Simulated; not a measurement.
# Gd (Fm-3m): seeking the equilibrium cell, part 2 of 3

Aim: the volume at which the pressure of Gd (Fm-3m) vanishes.

DFT PBE+U (U_eff = 6 eV on Gd 4f), scalar-relativistic, plane waves, PAW. Earlier steps stand in the parts before.

**4. Next volume, run 3**

Input file input.yaml:

```yaml
crystal:
  lattice:
    - [0.0, 2.5804806289, 2.5804806289]
    - [2.5804806289, 0.0, 2.5804806289]
    - [2.5804806289, 2.5804806289, 0.0]
  atoms:
    - { symbol: Gd, position: [0.0, 0.0, 0.0], spin: 8.25 }
basis:
  ecutwfc: 420
  ecutrho_ratio: 4
kpoints:
  mp_grid: { grid: [16, 16, 16] }
hamiltonian:
  xc: pbe
  hubbard:
    sites:
      - { species: Gd, l: f, u_eff: 6.0, starting_ns: start.occupation_matrices }
    ns_hold: { iters: 6 }
scf:
  occupations: { method: gaussian, width: 0.05 }
  lower_state_search: "off"
output:
  forces: true
  stress: true
  eigenvalues: true
  populations: true
  hubbard: { sites: [{ species: Gd, l: f }] }
magnetization:
  spin_polarized: true
```

The open shells start from the occupation matrices of the run at the neighbouring geometry (file start.occupation_matrices).

Command:

```console
$ dft run input.yaml --threads 4 --pin off --max-ram 10240MiB --backend cpu --events-out ev --progress --plain --runs-dir out
```

Standard output:

```text
Warning: RAYON_NUM_THREADS=4 ignored (pool sized by the plan → 4); use --threads N
Gd: projections on atomic orbitals take those of the free atom [Kr 4d10] 4f7 5s2 5p6 5d1 6s2, of charge +0.00 (hamiltonian.pseudopotentials.projection_atoms); the dataset's partial waves leave at most 2.5e-4 of an orbital's norm unspanned inside its sphere
hamiltonian.hubbard.sites[].starting_ns: atoms 0 take their starting occupation matrices from start.occupation_matrices, whose run converged (SHA-256 )
Engine: dft, x86_64-unknown-linux-gnu
Pseudopotentials: kind: paw
Pseudopotential: Gd, paw, valence charge 18, recommended cutoff 420 eV (normal), Gd.paw
Functional definition: PBE
  parameter kappa = 0.804
  parameter beta = 0.06672455060314922
  exchange = pbe_x(kappa = kappa, mu = beta*pi^2/3)
  correlation = pbe_c(beta = beta)
Crystal: 1 atoms, lattice volume = 34.366 Å³
Basis set: ecut = 420 eV, 645 PW (Γ), exchange–correlation on 50×50×50 points (8 copies of the dense FFT grid, shifted against one another)
Bands: 18, of which v1, the nominal top of the filled ones, is band 9 counted from 1 (8 counted from 0)
Symmetry: 48 space group operations
Space group: Fm-3m (ITA 225), of the structure as read, at distance tolerance 3.3e-5 Å
Magnetic group: BNS 225.116 (UNI 1618), of the structure as read, at distance tolerance 3.3e-5 Å
k-points: 145 of 4096
Non-local potential: Gd, projectors of the file, l = 0: 3, l = 1: 2, l = 2: 2, l = 3: 3
PAW form: soft (Blöchl's): semilocal exchange-correlation on the pseudo side does not see the compensation charge
PAW one-centre angular grid: Gd, 590 points (default); XC on 64 Gauss nodes
Initial density: superposition of atomic densities (chi_scale 0.1, normalization cell)
Starting moments: Σ|m| = 8.25 μB on 1 of 1 site
Initial wavefunctions: pseudopotential atomic-orbital guess
Functional: x = pbe(κ = 0.804, μ = 0.2195149727645171), c = pbe(β = 0.06672455060314922)
SCF iter   1: F=—  HF=-9329.666500 eV  |F-HF|=—  |Δ(HF+E_count)|=         —  Δρ=2.55e-1 (↑1.98e-1 ↓2.55e-1)  dr2=1.11e0  dr2_m=1.61e1  M=8.480 μB ∫|m|=8.480 μB  β_m=1.00  ethr=3.10e-3  ⟨swp⟩=5.8  Hψ=23058  notcnv=0
preconditioner: auto → Kerker (q_TF=auto, 2.450 Å⁻¹)  [metal: Δε(μ)=0.008 eV  Ē_g=14.978 eV  σ=0.050 eV  W_gap=0.09  n_scr=14 (ndim 8)  ℏωp=25.3 eV  f_vac=0.000  D(μ)=1.83/eV (n_scr^D=14)]
spin=Collinear: Kerker preconditioning applied to the charge; magnetization (m = ρ↑ − ρ↓) channel mixes plain (no charge-response kernel on spin).
SCF iter   2: F=—  HF=-9326.857727 eV  |F-HF|=—  |Δ(HF+E_count)|=    2.81e0  Δρ=3.78e-2 (↑1.02e-2 ↓3.78e-2)  dr2=4.78e-1  dr2_m=1.21e-1  M=8.163 μB ∫|m|=8.163 μB  β_m=0.30  ethr=3.10e-3  ⟨swp⟩=2.5  Hψ=13360  notcnv=0  defer=358
SCF iter   3: F=—  HF=-9329.793543 eV  |F-HF|=—  |Δ(HF+E_count)|=    2.94e0  Δρ=1.95e-2 (↑1.80e-2 ↓1.95e-2)  dr2=3.25e-2  dr2_m=1.05e-1  M=8.114 μB ∫|m|=8.114 μB  β_m=0.30  ethr=2.66e-3  ⟨swp⟩=2.5  Hψ=11437  notcnv=0  defer=376
SCF iter   4: F=—  HF=-9330.987613 eV  |F-HF|=—  |Δ(HF+E_count)|=    1.19e0  Δρ=1.32e-2 (↑1.32e-2 ↓1.19e-2)  dr2=1.07e-2  dr2_m=4.82e-2  M=8.059 μB ∫|m|=8.059 μB  β_m=0.30  ethr=1.81e-4  ⟨swp⟩=3.1  Hψ=13300  notcnv=0  defer=381
SCF iter   5: F=—  HF=-9331.577186 eV  |F-HF|=—  |Δ(HF+E_count)|=   5.90e-1  Δρ=1.16e-2 (↑1.16e-2 ↓7.21e-3)  dr2=2.77e-3  dr2_m=2.77e-2  M=8.012 μB ∫|m|=8.012 μB  β_m=0.30  ethr=5.94e-5  ⟨swp⟩=2.8  Hψ=11446  notcnv=0  defer=378
SCF iter   6: F=—  HF=-9331.826098 eV  |F-HF|=—  |Δ(HF+E_count)|=   2.49e-1  Δρ=8.90e-3 (↑8.90e-3 ↓5.31e-3)  dr2=3.36e-3  dr2_m=1.57e-2  M=7.988 μB ∫|m|=7.988 μB  β_m=0.30  ethr=1.54e-5  ⟨swp⟩=2.6  Hψ=10370  notcnv=0  defer=378
SCF iter   7: F=—  HF=-9331.954390 eV  |F-HF|=—  |Δ(HF+E_count)|=   1.28e-1  Δρ=5.01e-3 (↑5.01e-3 ↓4.31e-3)  dr2=1.75e-4  dr2_m=6.82e-3  M=7.973 μB ∫|m|=7.973 μB  β_m=0.30  ethr=1.54e-5  ⟨swp⟩=2.4  Hψ=10131  notcnv=0  defer=378
Mixer restart at iter 7: flushing history
SCF iter   8: F=—  HF=-9332.019085 eV  |F-HF|=—  |Δ(HF+E_count)|=         —  Δρ=3.16e-3 (↑3.16e-3 ↓3.07e-3)  dr2=2.85e-5  dr2_m=3.04e-3  M=7.959 μB ∫|m|=7.959 μB  β_m=0.30  ethr=9.72e-7  ⟨swp⟩=2.1  Hψ=9062  notcnv=0  defer=378
SCF iter   9: F=—  HF=-9332.051734 eV  |F-HF|=—  |Δ(HF+E_count)|=   3.26e-2  Δρ=2.22e-3 (↑2.22e-3 ↓2.16e-3)  dr2=1.90e-5  dr2_m=1.50e-3  M=7.945 μB ∫|m|=7.945 μB  β_m=0.30  ethr=1.58e-7  ⟨swp⟩=2.2  Hψ=9613  notcnv=0  defer=378
Mixer restart at iter 9: flushing history
spin-set hold released at iteration 9 (site moments contracting): the magnetisation degrees of freedom join the quasi-Newton model from the next iteration; the mixer history was flushed
SCF iter  10: F=—  HF=-9332.068271 eV  |F-HF|=—  |Δ(HF+E_count)|=   1.65e-2  Δρ=1.59e-3 (↑1.59e-3 ↓1.59e-3)  dr2=1.44e-5  dr2_m=7.94e-4  M=7.930 μB ∫|m|=7.930 μB  β_m=0.65  ethr=1.06e-7  ⟨swp⟩=2.0  Hψ=8903  notcnv=0  defer=378
SCF iter  11: F=—  HF=-9332.086016 eV  |F-HF|=—  |Δ(HF+E_count)|=   1.77e-2  Δρ=7.42e-4 (↑7.42e-4 ↓6.51e-4)  dr2=3.73e-5  dr2_m=1.43e-4  M=7.872 μB ∫|m|=7.872 μB  β_m=0.82  ethr=8.00e-8  ⟨swp⟩=3.5  Hψ=11609  notcnv=0  defer=378
SCF iter  12: F=—  HF=-9332.086599 eV  |F-HF|=—  |Δ(HF+E_count)|=   5.84e-4  Δρ=5.14e-4 (↑4.68e-4 ↓5.14e-4)  dr2=6.64e-6  dr2_m=7.50e-5  M=7.849 μB ∫|m|=7.849 μB  β_m=0.91  ethr=8.00e-8  ⟨swp⟩=2.6  Hψ=7705  notcnv=0  defer=378
SCF iter  13: F=—  HF=-9332.087221 eV  |F-HF|=—  |Δ(HF+E_count)|=   6.22e-4  Δρ=3.51e-4 (↑2.69e-4 ↓3.51e-4)  dr2=1.63e-5  dr2_m=2.76e-5  M=7.819 μB ∫|m|=7.819 μB  β_m=0.96  ethr=3.69e-8  ⟨swp⟩=3.6  Hψ=9893  notcnv=0  defer=378
SCF iter  14: F=—  HF=-9332.087477 eV  |F-HF|=—  |Δ(HF+E_count)|=   2.55e-4  Δρ=1.97e-4 (↑1.42e-4 ↓1.97e-4)  dr2=1.33e-5  dr2_m=7.09e-6  M=7.802 μB ∫|m|=7.802 μB  β_m=0.98  ethr=3.69e-8  ⟨swp⟩=3.3  Hψ=8899  notcnv=0  defer=378
SCF iter  15: F=—  HF=-9332.087562 eV  |F-HF|=—  |Δ(HF+E_count)|=   8.51e-5  Δρ=5.27e-5 (↑2.49e-5 ↓5.27e-5)  dr2=1.96e-6  dr2_m=2.78e-7  M=7.792 μB ∫|m|=7.792 μB  β_m=0.99  ethr=3.69e-8  ⟨swp⟩=2.9  Hψ=7894  notcnv=0  defer=378
SCF iter  16: F=—  HF=-9332.087565 eV  |F-HF|=—  |Δ(HF+E_count)|=   3.03e-6  Δρ=1.61e-5 (↑8.94e-6 ↓1.61e-5)  dr2=1.41e-7  dr2_m=3.35e-8  M=7.791 μB ∫|m|=7.791 μB  β_m=0.99  ethr=1.09e-8  ⟨swp⟩=2.3  Hψ=7481  notcnv=0  defer=378
SCF iter  17: F=-9332.087565 eV  HF=-9332.087565 eV  |F-HF|=1.64e-8  |Δ(HF+E_count)|=   3.33e-7  Δρ=4.12e-6 (↑4.10e-6 ↓4.12e-6)  dr2=1.34e-9  dr2_m=4.87e-9  M=7.790 μB ∫|m|=7.790 μB  ethr=5.56e-10  ⟨swp⟩=10.6  Hψ=28114  notcnv=0
SCF 1 converged in 17 iterations: F = -9332.087565 eV  dr2 = 1.34e-9
SCF converged after 17 iterations
Magnetization: 7.7905 μB (12.8952 up, 5.1048 down)
Absolute magnetization: 7.7905 μB (∫|ρ↑−ρ↓|, with the PAW one-centre terms)
Spin contamination: 0.0048 ħ² per cell (⟨S²⟩ above its minimum at these occupations)
Per-site moments (μB) at R_I (Å): [(7.493286932850808, 1.5053571649179665)]
Free energy (F): -9332.087565 eV
Harris-Foulkes:  -9332.087565 eV  (|F-HF|=1.64e-8)
Internal energy: -9332.085761 eV  (E = F + TS)
E sigma→0 (E₀):  -9332.086663 eV
Entropy (-TS):   -0.001804 eV (-1.804 meV/atom)
Fermi energy:    11.843920 eV
--- Per-component energies (eV) ---
  E_band       = -68.182225
  E_kinetic    = 403.710208
  E_local      = -2153.966283  (includes V_loc(G=0)·N_el)
  E_nonlocal   = 285.320764
  E_hartree    = 886.099573
  E_xc         = -233.520048
  E_vxc        = -253.201607  (∫ρ·V_xc dr)
  E_hubbard    = 0.021974  (on-site DFT+U / exact-exchange correction)
  E_vhub       = -20.959330  (the Hubbard potential's part of the band-sum identity)
  E_paw        = -6447.404882  (= ΣΔE_a)
  E_vpaw       = -101.284668  (= ΣTr[D̂ρ^β])
  E_aug_tail   = 0.000000  (compensation charges beyond the density's cutoff)
  E_ewald      = -2072.347067
  E_smearing   = -0.001804  (= −TS)
  E_closure    = -0.000000  (closes the sum)
  Σ components = -9332.087565   (vs F -9332.087565, Δ=0.00e0)
--- Specified on-site occupations, and those of the state reported ---
  electrons in the specified blocks: 7.0011 specified, 7.0011 found
  site 0 (l=f) ↓: largest change of an orbital's occupation 0.0000; electrons 0.0041 specified, 0.0042 found; spectral distance 0.0000
  site 0 (l=f) ↑: largest change of an orbital's occupation 0.0000; electrons 6.9969 specified, 6.9969 found; spectral distance 0.0000
--- Forces (eV/Å), atoms counted from 1 ---
  atom   1  Gd    -0.00000000    -0.00000000    -0.00000000
  max |Σ_I F_I| component: 3.08e-32 eV/Å
--- Stress (GPa, compression-positive) ---
       -0.746979      -0.000000       0.000000
        0.000000      -0.746979       0.000000
       -0.000000       0.000000      -0.746979
  P = ⅓ Tr σ = -0.7470 GPa (-7.470 kbar)
--- Band table (eV; the first three rows and the last of 290) ---
  k-point 0 ↑: bands = ["-33.8411", "-10.8904", "-10.8904", "-10.8904", "3.3773", "3.4453", "3.4453", "3.4453", "3.5400", "3.5400", "3.5400", "6.6941", "12.9417", "12.9417", "12.9417", "15.0988", "15.0988", "20.5006"]
  k-point 1 ↑: bands = ["-33.8391", "-10.9147", "-10.8935", "-10.8935", "3.3807", "3.4444", "3.4477", "3.4477", "3.5362", "3.5362", "3.5401", "6.7953", "12.8392", "12.9931", "12.9931", "15.0463", "15.0463", "20.7226"]
  k-point 2 ↑: bands = ["-33.8336", "-10.9833", "-10.9023", "-10.9023", "3.3899", "3.4423", "3.4542", "3.4542", "3.5257", "3.5257", "3.5405", "7.0879", "12.5791", "13.1219", "13.1219", "14.9367", "14.9367", "21.2823"]
  k-point 144 ↓: bands = ["-30.5322", "-8.8899", "-8.8899", "-8.6848", "11.4423", "12.7129", "12.7129", "14.1850", "14.7598", "14.7598", "14.8970", "14.9047", "14.9128", "14.9128", "15.6139", "18.6397", "20.2963", "20.4760"]
Occupation matrices written to <dir>
--- Löwdin populations: 1 site ---
  site symbol       q [e]    m [muB]
     0     Gd     17.9566     7.7682
  spilling = 0.002413 (of n_electrons = 18.000000)
--- Occupation matrices: 1 shell (run DFT+U table (all-electron-ortho-atomic); ε = 9.96e-5) ---
  Gd0 f_4F: site group Oh (m-3m)
  Gd0 f_4F up     Tr n = 6.9969  λ = 0.999 0.999 0.999 1.000 1.000 1.000 1.000  [3× z(x2-y2) 0.33 (T2u 1.00) T2u(1.00) | 4× z3 0.25 (T1u 0.75) T1u(0.75)]
  Gd0 f_4F dn     Tr n = 0.0042  λ = 0.000 0.000 0.000 0.000 0.001 0.001 0.001  [xyz 1.00 (A2u 1.00) A2u(1.00) | 3× z(x2-y2) 0.33 (T2u 1.00) T2u(1.00) | 3× z3 0.33 (T1u 1.00) T1u(1.00)]
  specified occupation → Gd0 f_4F up: matrix, ‖Δ‖_F = 0.0000, Tr Δ = +0.0000, displaced = 0.0000, d_λ = 0.0000; orbital distance = 0.0000
  specified occupation → Gd0 f_4F dn: matrix, ‖Δ‖_F = 0.0000, Tr Δ = -0.0001, displaced = 0.0000, d_λ = 0.0000; orbital distance = 0.0000
  Tr n, λ and their labels are of the run-group-symmetrised matrices; stabiliser: 48 of 96 elements of G0×{1,Θ} (closed), max defect 3.9e-15 at τ = 2.1e-5
```

It took 5.7 s on 4 threads of Intel Xeon Platinum 8259CL at 2.50GHz (Skylake/Cascade Lake), shared host; peak memory 0.55 GiB.

Read off: volume 34.366 Å³/atom, pressure -0.75 GPa, metallic, moments in the atoms' spheres Gd 7.49 μB.

[end of part 2 of 3]
